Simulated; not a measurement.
# Cu: rattled cells

Aim: for Cu, compute energies and forces of randomly disturbed cells.

Method: DFT PBEsol, scalar-relativistic, plane waves, PAW.

### 1 The system as given

The structure is cubic, space group Fm-3m (No. 225). Conventional cell: a = 3.615 Å, b = 3.615 Å, c = 3.615 Å, α = 90.00°, β = 90.00°, γ = 90.00°. Around Cu (site symmetry m-3m) lie 12 Cu at 2.56 Å.

Structure file:

```
CELL_PARAMETERS angstrom
3.61500 0.00000 3.61500
0.00000 -3.61500 3.61500
3.61500 -3.61500 0.00000
ATOMIC_POSITIONS crystal
Cu 0.00000 0.00000 0.50000
Cu 0.00000 0.50000 0.50000
Cu 0.50000 0.00000 0.50000
Cu 0.50000 0.50000 0.50000
Cu 0.00000 0.00000 0.00000
Cu 0.00000 0.50000 0.00000
Cu 0.50000 0.00000 0.00000
Cu 0.50000 0.50000 0.00000
```

No relaxation comes first: the listed cell is the starting point.

### 2 The reference cell

The cell is repeated 8 times, 8 atoms in all. The reference gives a free energy of -52710.1189 eV, pressure -6.46 GPa, largest force 0.000 eV/Å and gap on the mesh none (metal). It was computed beforehand with the settings of the runs below.

### 3 Next: rattled cells

All atoms are moved at random with no net shift, in some cells together with a random strain.

### 4 Point rms move = 0.083 Å

input.yaml reads:

```yaml
crystal:
  lattice:
    - [3.5089875589, -0.186117201, 3.5993485693]
    - [-0.0270828188, -3.5160840877, 3.8125485891]
    - [3.6808792855, -3.4747757944, 0.0142254745]
  atoms:
    - { symbol: Cu, position: [0.010371314, 0.0036370576, 0.4868564957] }
    - { symbol: Cu, position: [0.000506849, 0.4909816971, 0.4898783973] }
    - { symbol: Cu, position: [0.50021452, -0.0214700444, 0.511949684] }
    - { symbol: Cu, position: [0.5017826239, 0.5213016125, 0.482293444] }
    - { symbol: Cu, position: [-0.0149699677, 0.010277913, 0.0079204431] }
    - { symbol: Cu, position: [0.0026706923, 0.5134592727, -0.0063324309] }
    - { symbol: Cu, position: [0.4856458951, -0.0017754551, 0.0128976848] }
    - { symbol: Cu, position: [0.5137780733, 0.4835879466, 0.014536282] }
basis:
  ecutwfc: 420
kpoints:
  mp_grid: { grid: [12, 12, 12] }
hamiltonian:
  xc: pbesol
scf:
  occupations: { method: gaussian, width: 0.15 }
output:
  forces: true
  stress: true
  eigenvalues: true
```

The run is started by

```bash
$ dft run input.yaml --threads 2 --pin off --max-ram 5120MiB --backend cpu --events-out ev --progress --plain --runs-dir out
```

The log of the run:

```text
Warning: RAYON_NUM_THREADS=2 ignored (pool sized by the plan → 2); use --threads N
Engine: dft, aarch64-unknown-linux-gnu
Pseudopotentials: kind: paw
Pseudopotential: Cu, paw, valence charge 19, recommended cutoff 420 eV (normal), Cu.paw
Functional definition: PBEsol
  exchange = pbesol_x
  correlation = pbesol_c
Crystal: 8 atoms, lattice volume = 90.621 Å³
Basis set: ecut = 420 eV, 1769 PW (Γ), exchange–correlation on 72×72×72 points (8 copies of the dense FFT grid, shifted against one another)
Bands: 92, of which v1, the nominal top of the filled ones, is band 76 counted from 1 (75 counted from 0)
Symmetry: 1 space group operations
Space group: P1 (ITA 1), of the structure as read, at distance tolerance 4.5e-5 Å
k-points: 868 of 1728 (time reversal used)
Non-local potential: Cu, projectors of the file, l = 0: 3, l = 1: 2, l = 2: 3, l = 3: 1
PAW form: soft (Blöchl's): semilocal exchange-correlation on the pseudo side does not see the compensation charge
PAW frozen core: Cu, regenerated for the run's functional, and the local potential with it (the file was generated under x = pbe(κ = 0.804, μ = 0.2195149727645171), c = pbe(β = 0.06672455060314922))
PAW one-centre angular grid: Cu, 590 points (default); XC on 64 Gauss nodes
Initial density: superposition of atomic densities (neutral atoms: chi_scale 0, normalization atom), corrected by the library's trained network
Initial wavefunctions: pseudopotential atomic-orbital guess
Functional: x = pbesol(κ = 0.804, μ = 0.12345679012345678), c = pbesol(β = 0.046)
SCF iter   1: F=—  HF=-52709.726328 eV  |F-HF|=—  |Δ(HF+E_count)|=         —  Δρ=2.08e-2  dr2=2.01e-1  ethr=1.77e-3  ⟨swp⟩=5.0  Hψ=261715  notcnv=0  defer=2585
preconditioner: auto → Kerker (q_TF=auto, 2.974 Å⁻¹)  [metal: Δε(μ)=0.002 eV  Ē_g=10.637 eV  σ=0.150 eV  W_gap=0.01  n_scr=42 (ndim 8)  ℏωp=36.6 eV  f_vac=0.000  D(μ)=2.49/eV (n_scr^D=14)]
SCF iter   2: F=—  HF=-52709.681678 eV  |F-HF|=—  |Δ(HF+E_count)|=   4.47e-2  Δρ=2.33e-3  dr2=3.13e-3  ethr=1.32e-4  ⟨swp⟩=2.0  Hψ=131791  notcnv=0  defer=7203
SCF iter   3: F=—  HF=-52709.679808 eV  |F-HF|=—  |Δ(HF+E_count)|=   1.87e-3  Δρ=2.32e-3  dr2=3.17e-3  ethr=2.06e-6  ⟨swp⟩=2.3  Hψ=123237  notcnv=0  defer=7203
SCF iter   4: F=—  HF=-52709.678603 eV  |F-HF|=—  |Δ(HF+E_count)|=   1.21e-3  Δρ=2.38e-4  dr2=1.80e-5  ethr=2.06e-6  ⟨swp⟩=2.0  Hψ=93332  notcnv=0  defer=7203
SCF iter   5: F=—  HF=-52709.678719 eV  |F-HF|=—  |Δ(HF+E_count)|=   1.16e-4  Δρ=6.04e-5  dr2=2.69e-6  ethr=1.18e-8  ⟨swp⟩=2.0  Hψ=138132  notcnv=0  defer=7203
SCF iter   6: F=—  HF=-52709.678719 eV  |F-HF|=—  |Δ(HF+E_count)|=   3.42e-7  Δρ=3.39e-5  dr2=6.80e-7  ethr=1.77e-9  ⟨swp⟩=2.0  Hψ=108480  notcnv=0  defer=7203
SCF iter   7: F=-52709.678719 eV  HF=-52709.678719 eV  |F-HF|=6.06e-8  |Δ(HF+E_count)|=   1.48e-7  Δρ=8.77e-6  dr2=7.20e-8  ethr=6.58e-11  ⟨swp⟩=7.7  Hψ=411436  notcnv=0
SCF 1 converged in 7 iterations: F = -52709.678719 eV  dr2 = 7.20e-8
SCF converged after 7 iterations
Free energy (F): -52709.678719 eV
Harris-Foulkes:  -52709.678719 eV  (|F-HF|=6.06e-8)
Internal energy: -52709.650820 eV  (E = F + TS)
E sigma→0 (E₀):  -52709.664770 eV
Entropy (-TS):   -0.027899 eV (-3.487 meV/atom)
Fermi energy:    17.525051 eV
--- Per-component energies (eV) ---
  E_band       = -2770.532325
  E_kinetic    = 2406.536909
  E_local      = -31929.563057  (includes V_loc(G=0)·N_el)
  E_nonlocal   = 3129.853998
  E_hartree    = 14069.495376
  E_xc         = -715.557830
  E_vxc        = -927.581213  (∫ρ·V_xc dr)
  E_paw        = -13007.159642  (= ΣΔE_a)
  E_vpaw       = -3588.778626  (= ΣTr[D̂ρ^β])
  E_aug_tail   = 0.002082  (compensation charges beyond the density's cutoff)
  E_ewald      = -26664.908272
  E_core_change = 1.649618  (= ΣΔE_core)
  E_smearing   = -0.027899  (= −TS)
  E_closure    = -0.000000  (closes the sum)
  Σ components = -52709.678719   (vs F -52709.678719, Δ=0.00e0)
--- Forces (eV/Å), atoms counted from 1 ---
  atom   1  Cu    -0.30774073    -0.82742062    -0.89805858
  atom   2  Cu     0.58632675    -0.30668505     0.21446339
  atom   3  Cu     0.06739539    -0.56400220     0.40237312
  atom   4  Cu     0.57286602     0.20317479    -0.87876926
  atom   5  Cu     0.43786889     0.74487961     0.04291640
  atom   6  Cu    -0.13492408     0.41846896     0.18069894
  atom   7  Cu    -0.24874930     0.53517994     0.85300213
  atom   8  Cu    -0.97304679    -0.20359588     0.08337881
  max |Σ_I F_I| component: 4.95e-6 eV/Å
--- Stress (GPa, compression-positive) ---
        2.401568       4.488728       2.977836
        4.488728       5.002232       5.751628
        2.977836       5.751628       0.500529
  P = ⅓ Tr σ = 2.6348 GPa (26.348 kbar)
--- Band table (eV; the first three rows and the last of 868) ---
  k-point 0: bands = ["-94.8749", "-94.8609", "-94.8585", "-94.8528", "-94.8484", "-94.8479", "-94.8424", "-94.8388", "-52.5003", "-52.4770", "-52.4664", "-52.4589", "-52.4547", "-52.4537", "-52.4394", "-52.3860", "-52.3757", "-52.3659", "-52.3618", "-52.3551", "-52.3512", "-52.3504", "-52.3455", "-52.3431", "-52.3423", "-52.3317", "-52.3294", "-52.3284", "-52.3190", "-52.3168", "-52.3126", "-52.3104", "7.7262", "12.0619", "12.0730", "12.1114", "12.2704", "12.2880", "12.3230", "12.3931", "12.7970", "12.8580", "12.8613", "13.8572", "14.0082", "14.0403", "14.0607", "14.1332", "14.2397", "14.4182", "14.5581", "14.6291", "14.7143", "14.7950", "15.0967", "15.4445", "15.6266", "15.6462", "15.7065", "15.7392", "15.7615", "15.7667", "15.8249", "15.8627", "15.8801", "15.9144", "15.9233", "15.9362", "15.9629", "15.9950", "16.0188", "16.0578", "16.0996", "16.1743", "16.2638", "16.3465", "17.1834", "18.2292", "18.7052", "20.0624", "20.9617", "21.0857", "21.2656", "22.6629", "23.9486", "24.5752", "26.2091", "28.5515", "29.7149", "30.7560", "31.1165", "32.9223"]
  k-point 1: bands = ["-94.8747", "-94.8609", "-94.8584", "-94.8529", "-94.8484", "-94.8479", "-94.8424", "-94.8389", "-52.4991", "-52.4759", "-52.4650", "-52.4580", "-52.4539", "-52.4522", "-52.4386", "-52.3861", "-52.3756", "-52.3660", "-52.3623", "-52.3557", "-52.3517", "-52.3503", "-52.3458", "-52.3438", "-52.3429", "-52.3324", "-52.3302", "-52.3290", "-52.3202", "-52.3167", "-52.3140", "-52.3105", "7.7903", "12.0668", "12.0957", "12.1084", "12.2953", "12.3097", "12.3474", "12.4126", "12.8132", "12.8716", "12.8832", "13.8535", "14.0110", "14.0476", "14.0652", "14.1418", "14.2461", "14.4115", "14.5446", "14.6348", "14.7134", "14.7986", "15.0919", "15.2794", "15.4170", "15.4447", "15.6410", "15.6769", "15.6989", "15.7343", "15.7607", "15.8064", "15.8304", "15.8618", "15.8987", "15.9228", "15.9437", "15.9671", "15.9796", "16.0373", "16.0818", "16.1325", "16.4817", "16.5139", "17.3679", "18.2432", "18.7362", "19.9893", "21.0027", "21.1601", "21.7193", "22.7520", "24.1357", "24.7341", "26.4390", "28.1480", "29.8042", "30.2613", "31.2077", "32.3554"]
  k-point 2: bands = ["-94.8740", "-94.8610", "-94.8582", "-94.8531", "-94.8487", "-94.8478", "-94.8425", "-94.8393", "-52.4959", "-52.4731", "-52.4615", "-52.4554", "-52.4524", "-52.4470", "-52.4361", "-52.3861", "-52.3753", "-52.3665", "-52.3629", "-52.3572", "-52.3531", "-52.3502", "-52.3475", "-52.3455", "-52.3434", "-52.3345", "-52.3332", "-52.3305", "-52.3237", "-52.3181", "-52.3161", "-52.3108", "7.9812", "11.9237", "12.1829", "12.2113", "12.3577", "12.3835", "12.4187", "12.4708", "12.8599", "12.9169", "12.9422", "13.8399", "14.0150", "14.0534", "14.0765", "14.1463", "14.2595", "14.4076", "14.5148", "14.6485", "14.7128", "14.8005", "14.8854", "14.9950", "15.0800", "15.2398", "15.3812", "15.4169", "15.5115", "15.5616", "15.6437", "15.6730", "15.7149", "15.7988", "15.8325", "15.8629", "15.8906", "15.9015", "15.9245", "15.9532", "15.9749", "16.0538", "16.9608", "16.9858", "17.7276", "18.2693", "18.8033", "19.8028", "21.1337", "21.3944", "22.8455", "23.0250", "24.6719", "25.1965", "27.0374", "27.2647", "29.1547", "30.0649", "31.1563", "31.4881"]
  k-point 867: bands = ["-94.8707", "-94.8629", "-94.8594", "-94.8525", "-94.8487", "-94.8485", "-94.8419", "-94.8399", "-52.4852", "-52.4785", "-52.4561", "-52.4466", "-52.4451", "-52.4406", "-52.3966", "-52.3785", "-52.3779", "-52.3728", "-52.3678", "-52.3626", "-52.3586", "-52.3558", "-52.3516", "-52.3503", "-52.3429", "-52.3412", "-52.3376", "-52.3330", "-52.3304", "-52.3296", "-52.3213", "-52.3159", "9.7692", "9.8914", "12.6510", "12.6754", "12.7599", "12.7713", "12.8491", "12.8928", "13.2820", "13.3182", "13.3700", "13.4183", "13.4763", "13.5299", "13.8950", "13.9925", "14.0568", "14.0932", "14.2249", "14.2727", "14.2866", "14.3444", "14.5667", "14.5906", "14.8279", "14.9274", "14.9414", "15.0067", "15.1265", "15.2013", "15.2239", "15.2825", "15.2938", "15.3234", "15.4693", "15.5424", "15.8052", "15.8308", "15.8399", "15.8671", "16.0622", "16.0754", "18.0386", "18.1472", "18.3513", "18.4339", "19.2651", "19.3579", "23.2801", "24.0208", "24.1297", "24.4884", "25.1602", "25.2503", "28.6037", "29.3353", "29.4736", "29.8031", "29.8676", "30.1575"]
```

It took 7.9 min on 2 threads of Arm Neoverse V1, shared host; peak memory 4.6 GiB.

(Continued in part 2 of 2.)
